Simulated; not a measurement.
# C₃H₁₁BFN: one molecule under many settings, part 2 of 2

Gaussian basis; the settings change from run to run.

## 8. wB97/def2-mTZVPP

Set apart from the defaults: a grid of angular degree 47, high accuracy.

Input file in.yaml:

```yaml
crystal:
  periodic: [false, false, false]
  atoms:
    - {symbol: C, position_ang: [-1.531601, -1.329397, -0.494588]}
    - {symbol: N, position_ang: [-0.101644, -0.994447, -0.452422]}
    - {symbol: B, position_ang: [0.257070, 0.616626, -0.156393]}
    - {symbol: C, position_ang: [1.858897, 0.709267, -0.265828]}
    - {symbol: C, position_ang: [-0.375598, 1.014323, 1.265584]}
    - {symbol: F, position_ang: [-0.393054, 1.248017, -1.241138]}
    - {symbol: H, position_ang: [-1.692532, -2.359466, -0.816588]}
    - {symbol: H, position_ang: [-2.018191, -0.642835, -1.184713]}
    - {symbol: H, position_ang: [-1.956100, -1.187287, 0.497051]}
    - {symbol: H, position_ang: [0.380908, -1.561520, 0.238003]}
    - {symbol: H, position_ang: [0.328187, -1.199085, -1.350861]}
    - {symbol: H, position_ang: [2.383570, 0.136266, 0.508219]}
    - {symbol: H, position_ang: [2.176054, 1.749568, -0.147602]}
    - {symbol: H, position_ang: [2.240741, 0.378740, -1.240542]}
    - {symbol: H, position_ang: [-1.470632, 0.987980, 1.279202]}
    - {symbol: H, position_ang: [-0.015443, 0.390976, 2.093180]}
    - {symbol: H, position_ang: [-0.089531, 2.041972, 1.509436]}
basis:
  gaussian: {orbitals: def2-mTZVPP, final_grid: {core_spheres: 20, valence_spheres: 16, degree: 47}}
hamiltonian: {xc: {name: wB97}}
accuracy: high
```

Launch:

```sh
$ dft run in.yaml --threads 4 --pin off --events-out ev --progress --plain --max-ram 11315MiB
```

What it wrote:

```text
Functional definition: wB97
  name "wB97"
  cite "Chai & Head-Gordon, J. Chem. Phys. 128, 084106 (2008) doi:10.1063/1.2834918"
  cite "Becke, J. Chem. Phys. 107, 8554 (1997) doi:10.1063/1.475007"
  parameter omega = 0.4/bohr
  parameter cx1 = 1.13116
  parameter cx2 = -2.74915
  parameter cx3 = 12.0900
  parameter cx4 = -5.71642
  parameter css1 = -2.55352
  parameter css2 = 11.8926
  parameter css3 = -26.9452
  parameter css4 = 17.0927
  parameter cos1 = 3.99051
  parameter cos2 = -17.0066
  parameter cos3 = 1.07292
  parameter cos4 = 8.88211
  # The coefficients of nought are those of the uniform gas.
  exchange = spin_sum(e_x_unif_sr(omega)*poly(b97_u_x, 1, cx1, cx2, cx3, cx4)) + exact_x_lr(omega)
  correlation = spin_sum(e_c_pw_same_spin*poly(b97_u_same, 1, css1, css2, css3, css4))
      + integral(e_c_pw_opposite_spin*poly(b97_u_opposite, 1, cos1, cos2, cos3, cos4))
4109 factors; integrals over basis functions are off by at most 1.8e-8 eV
825 factors; integrals over basis functions are off by at most 2.4e-9 eV
mean field evaluation 1: about -8172.0704 eV, gradient 5.4e1 eV
mean field evaluation 2: about -8174.9761 eV, gradient 4.3e1 eV
mean field evaluation 4: about -8177.9552 eV, gradient 2.3e0 eV
mean field evaluation 8: about -8177.9665 eV, gradient 1.7e-1 eV
mean field evaluation 16: about -8177.9666 eV, gradient 2.9e-5 eV
mean field -8177.96657270 eV, -300.5347283218 hartree, gradient 8.5e-8 eV, S^2 0.000000; 0 other end points of the search recorded, 0 dependent functions left out
reference -8177.96657149 eV, -300.5347282776 hartree; 25, 25 occupied and 154, 154 virtual orbitals, 4109 factors
Total energy: -8177.96657149 eV, -300.5347282776 hartree
```

Run time: 8.5 s. Hardware: 4 threads of Arm Neoverse V2, shared host; peak memory 1.1 GiB.

## 9. wB97X/def2-TZVPD

This run has unrestricted orbitals.

in.yaml: that of step 8 with these lines changed.

```diff
@@ -21,4 +21,5 @@
 basis:
-  gaussian: {orbitals: def2-mTZVPP, final_grid: {core_spheres: 20, valence_spheres: 16, degree: 47}}
-hamiltonian: {xc: {name: wB97}}
-accuracy: high
+  gaussian: {orbitals: def2-TZVPD}
+magnetization: {spin_polarized: true, initial_magnetization: 0}
+hamiltonian: {xc: {name: wB97X}}
+output: {forces: true}
```

Same command.

What it wrote:

```text
Functional definition: wB97X
  name "wB97X"
  cite "Chai & Head-Gordon, J. Chem. Phys. 128, 084106 (2008) doi:10.1063/1.2834918"
  cite "Becke, J. Chem. Phys. 107, 8554 (1997) doi:10.1063/1.475007"
  parameter omega = 0.3/bohr
  parameter cx = 0.157706
  parameter cx1 = 0.726479
  parameter cx2 = 1.04760
  parameter cx3 = -5.70635
  parameter cx4 = 13.2794
  parameter css1 = -4.33879
  parameter css2 = 18.2308
  parameter css3 = -31.7430
  parameter css4 = 17.2901
  parameter cos1 = 2.37031
  parameter cos2 = -11.3995
  parameter cos3 = 6.58405
  parameter cos4 = -3.78132
  # The coefficients of nought are those of the uniform gas.
  exchange = spin_sum(e_x_unif_sr(omega)*poly(b97_u_x, 1 - cx, cx1, cx2, cx3, cx4)) + cx*exact_x_sr(omega)
      + exact_x_lr(omega)
  correlation = spin_sum(e_c_pw_same_spin*poly(b97_u_same, 1, css1, css2, css3, css4))
      + integral(e_c_pw_opposite_spin*poly(b97_u_opposite, 1, cos1, cos2, cos3, cos4))
1624 factors; their error is unknown
676 factors; integrals over basis functions are off by at most 1.0e-5 eV
mean field evaluation 1: about -8169.6558 eV, gradient 4.4e1 eV
mean field evaluation 2: about -8173.3466 eV, gradient 3.5e1 eV
mean field evaluation 4: about -8177.7135 eV, gradient 1.8e0 eV
mean field evaluation 8: about -8177.7270 eV, gradient 1.4e-1 eV
mean field evaluation 16: about -8177.6911 eV, gradient 3.0e-4 eV
mean field -8177.69112486 eV, -300.5246058006 hartree, gradient 4.4e-5 eV, S^2 0.000000; 0 other end points of the search recorded, 0 dependent functions left out
the calculation of the forces begins
reference -8177.69107515 eV, -300.5246039736 hartree; 25, 25 occupied and 299, 299 virtual orbitals, 1624 factors
Total energy: -8177.69107515 eV, -300.5246039736 hartree
Atom 0 at    -1.531601    -1.329397    -0.494588 Å, force    -0.109539    -0.027085    -0.008117 eV/Å
Atom 1 at    -0.101644    -0.994447    -0.452422 Å, force     0.077640    -0.145018    -0.049503 eV/Å
Atom 2 at     0.257070     0.616626    -0.156393 Å, force     0.152227    -0.067954     0.229764 eV/Å
Atom 3 at     1.858897     0.709267    -0.265828 Å, force     0.128237     0.042841    -0.023007 eV/Å
Atom 4 at    -0.375598     1.014323     1.265584 Å, force    -0.053008     0.066509     0.101138 eV/Å
Atom 5 at    -0.393054     1.248017    -1.241138 Å, force    -0.154889     0.145842    -0.255459 eV/Å
Atom 6 at    -1.692532    -2.359466    -0.816588 Å, force     0.008225     0.028719     0.009532 eV/Å
Atom 7 at    -2.018191    -0.642835    -1.184713 Å, force     0.002008    -0.009589     0.007333 eV/Å
Atom 8 at    -1.956100    -1.187287     0.497051 Å, force     0.001579    -0.005590    -0.006762 eV/Å
Atom 9 at     0.380908    -1.561520     0.238003 Å, force    -0.009807     0.010179    -0.015469 eV/Å
Atom 10 at     0.328187    -1.199085    -1.350861 Å, force    -0.015381     0.003422     0.029542 eV/Å
Atom 11 at     2.383570     0.136266     0.508219 Å, force    -0.017489     0.003817    -0.010897 eV/Å
Atom 12 at     2.176054     1.749568    -0.147602 Å, force    -0.006209    -0.022751    -0.002792 eV/Å
Atom 13 at     2.240741     0.378740    -1.240542 Å, force    -0.012733     0.004788     0.023158 eV/Å
Atom 14 at    -1.470632     0.987980     1.279202 Å, force     0.019080    -0.005157    -0.006322 eV/Å
Atom 15 at    -0.015443     0.390976     2.093180 Å, force    -0.002961    -0.000156    -0.019793 eV/Å
Atom 16 at    -0.089531     2.041972     1.509436 Å, force    -0.006979    -0.022816    -0.002345 eV/Å
Dipole moment:    -0.144337    -1.058791     0.026544 e Å
```

Run time: 30 s. Hardware: 4 threads of Arm Neoverse V2, shared host; peak memory 1.9 GiB.

Largest force 0.332 eV/Å, dipole 5.13 D, ⟨S²⟩ 0.000.

## 10. wB97X/cc-pVTZ-DK

Set apart from the defaults: the search for lower states set to full.

in.yaml: that of step 9 with these lines changed.

```diff
@@ -21,5 +21,4 @@
 basis:
-  gaussian: {orbitals: def2-TZVPD}
-magnetization: {spin_polarized: true, initial_magnetization: 0}
+  gaussian: {orbitals: cc-pVTZ-DK}
 hamiltonian: {xc: {name: wB97X}}
-output: {forces: true}
+scf: {lower_state_search: full}
```

The command is unchanged.

What it wrote:

```text
Functional definition: wB97X
  name "wB97X"
  cite "Chai & Head-Gordon, J. Chem. Phys. 128, 084106 (2008) doi:10.1063/1.2834918"
  cite "Becke, J. Chem. Phys. 107, 8554 (1997) doi:10.1063/1.475007"
  parameter omega = 0.3/bohr
  parameter cx = 0.157706
  parameter cx1 = 0.726479
  parameter cx2 = 1.04760
  parameter cx3 = -5.70635
  parameter cx4 = 13.2794
  parameter css1 = -4.33879
  parameter css2 = 18.2308
  parameter css3 = -31.7430
  parameter css4 = 17.2901
  parameter cos1 = 2.37031
  parameter cos2 = -11.3995
  parameter cos3 = 6.58405
  parameter cos4 = -3.78132
  # The coefficients of nought are those of the uniform gas.
  exchange = spin_sum(e_x_unif_sr(omega)*poly(b97_u_x, 1 - cx, cx1, cx2, cx3, cx4)) + cx*exact_x_sr(omega)
      + exact_x_lr(omega)
  correlation = spin_sum(e_c_pw_same_spin*poly(b97_u_same, 1, css1, css2, css3, css4))
      + integral(e_c_pw_opposite_spin*poly(b97_u_opposite, 1, cos1, cos2, cos3, cos4))
1692 factors; their error is unknown
441 factors; integrals over basis functions are off by at most 8.0e-6 eV
mean field evaluation 1: about -8174.6171 eV, gradient 6.0e1 eV
mean field evaluation 2: about -8178.1874 eV, gradient 4.7e1 eV
mean field evaluation 4: about -8182.1049 eV, gradient 2.5e0 eV
mean field evaluation 8: about -8182.1168 eV, gradient 1.8e-1 eV
mean field evaluation 16: about -8182.0873 eV, gradient 1.8e-4 eV
mean field -8182.08726215 eV, -300.6861608660 hartree, gradient 6.1e-5 eV, S^2 0.000000; 0 other end points of the search recorded, 0 dependent functions left out
reference -8182.08722488 eV, -300.6861594966 hartree; 25, 25 occupied and 309, 309 virtual orbitals, 1692 factors
Total energy: -8182.08722488 eV, -300.6861594966 hartree
Relativity: scalar
```

Run time: 12 s. Hardware: 4 threads of Arm Neoverse V2, shared host; peak memory 1 GiB.

## 11. All runs side by side

```
               level  charge  multiplicity  geometry  functions  energy (eV)   time
B2GP-PLYP/def2-TZVPP       0             1   relaxed        340    -8175.989   31 s
    CAM-B3LYP/STO-3G       0             1   relaxed         41    -8065.464    1 s
  SVWN5/x2c-TZVPPall       0             1   relaxed        340    -8115.745  1.8 s
  B2PLYP/def2-mTZVPP      -1             2   relaxed        179    -8173.543   31 s
    B3LYP/def2-mTZVP       0             1    shaken        147    -8176.274  1.9 s
   B3LYP/aug-pcseg-2       0             1    shaken        529    -8174.420   14 s
    wB97/def2-mTZVPP       0             1   relaxed        179    -8177.967  8.5 s
    wB97X/def2-TZVPD       0             1   relaxed        324    -8177.691   30 s
    wB97X/cc-pVTZ-DK       0             1   relaxed        334    -8182.087   12 s
```

## 12. What came out

The summary covers parts 1 to 2.

```
                                         quantity                     value
                                             runs                         9
                                         quickest     CAM-B3LYP/STO-3G, 1 s
                                          slowest  B2PLYP/def2-mTZVPP, 31 s
spread of total energies, same state and geometry                  116.6 eV
                  dipole, same state and geometry            5.13 to 5.15 D
```

What this shows: Run time spans a factor of 31, from CAM-B3LYP/STO-3G to B2PLYP/def2-mTZVPP. The jobs differ in tasks and options as well as level. Total energies at one charge and spin differ by 117 eV between levels, so only differences within one level mean anything. At the PBE0-D4/def2-TZVP geometry and in the same state, the sound runs without point charges leave forces up to 0.36 eV/Å (B2GP-PLYP/def2-TZVPP).
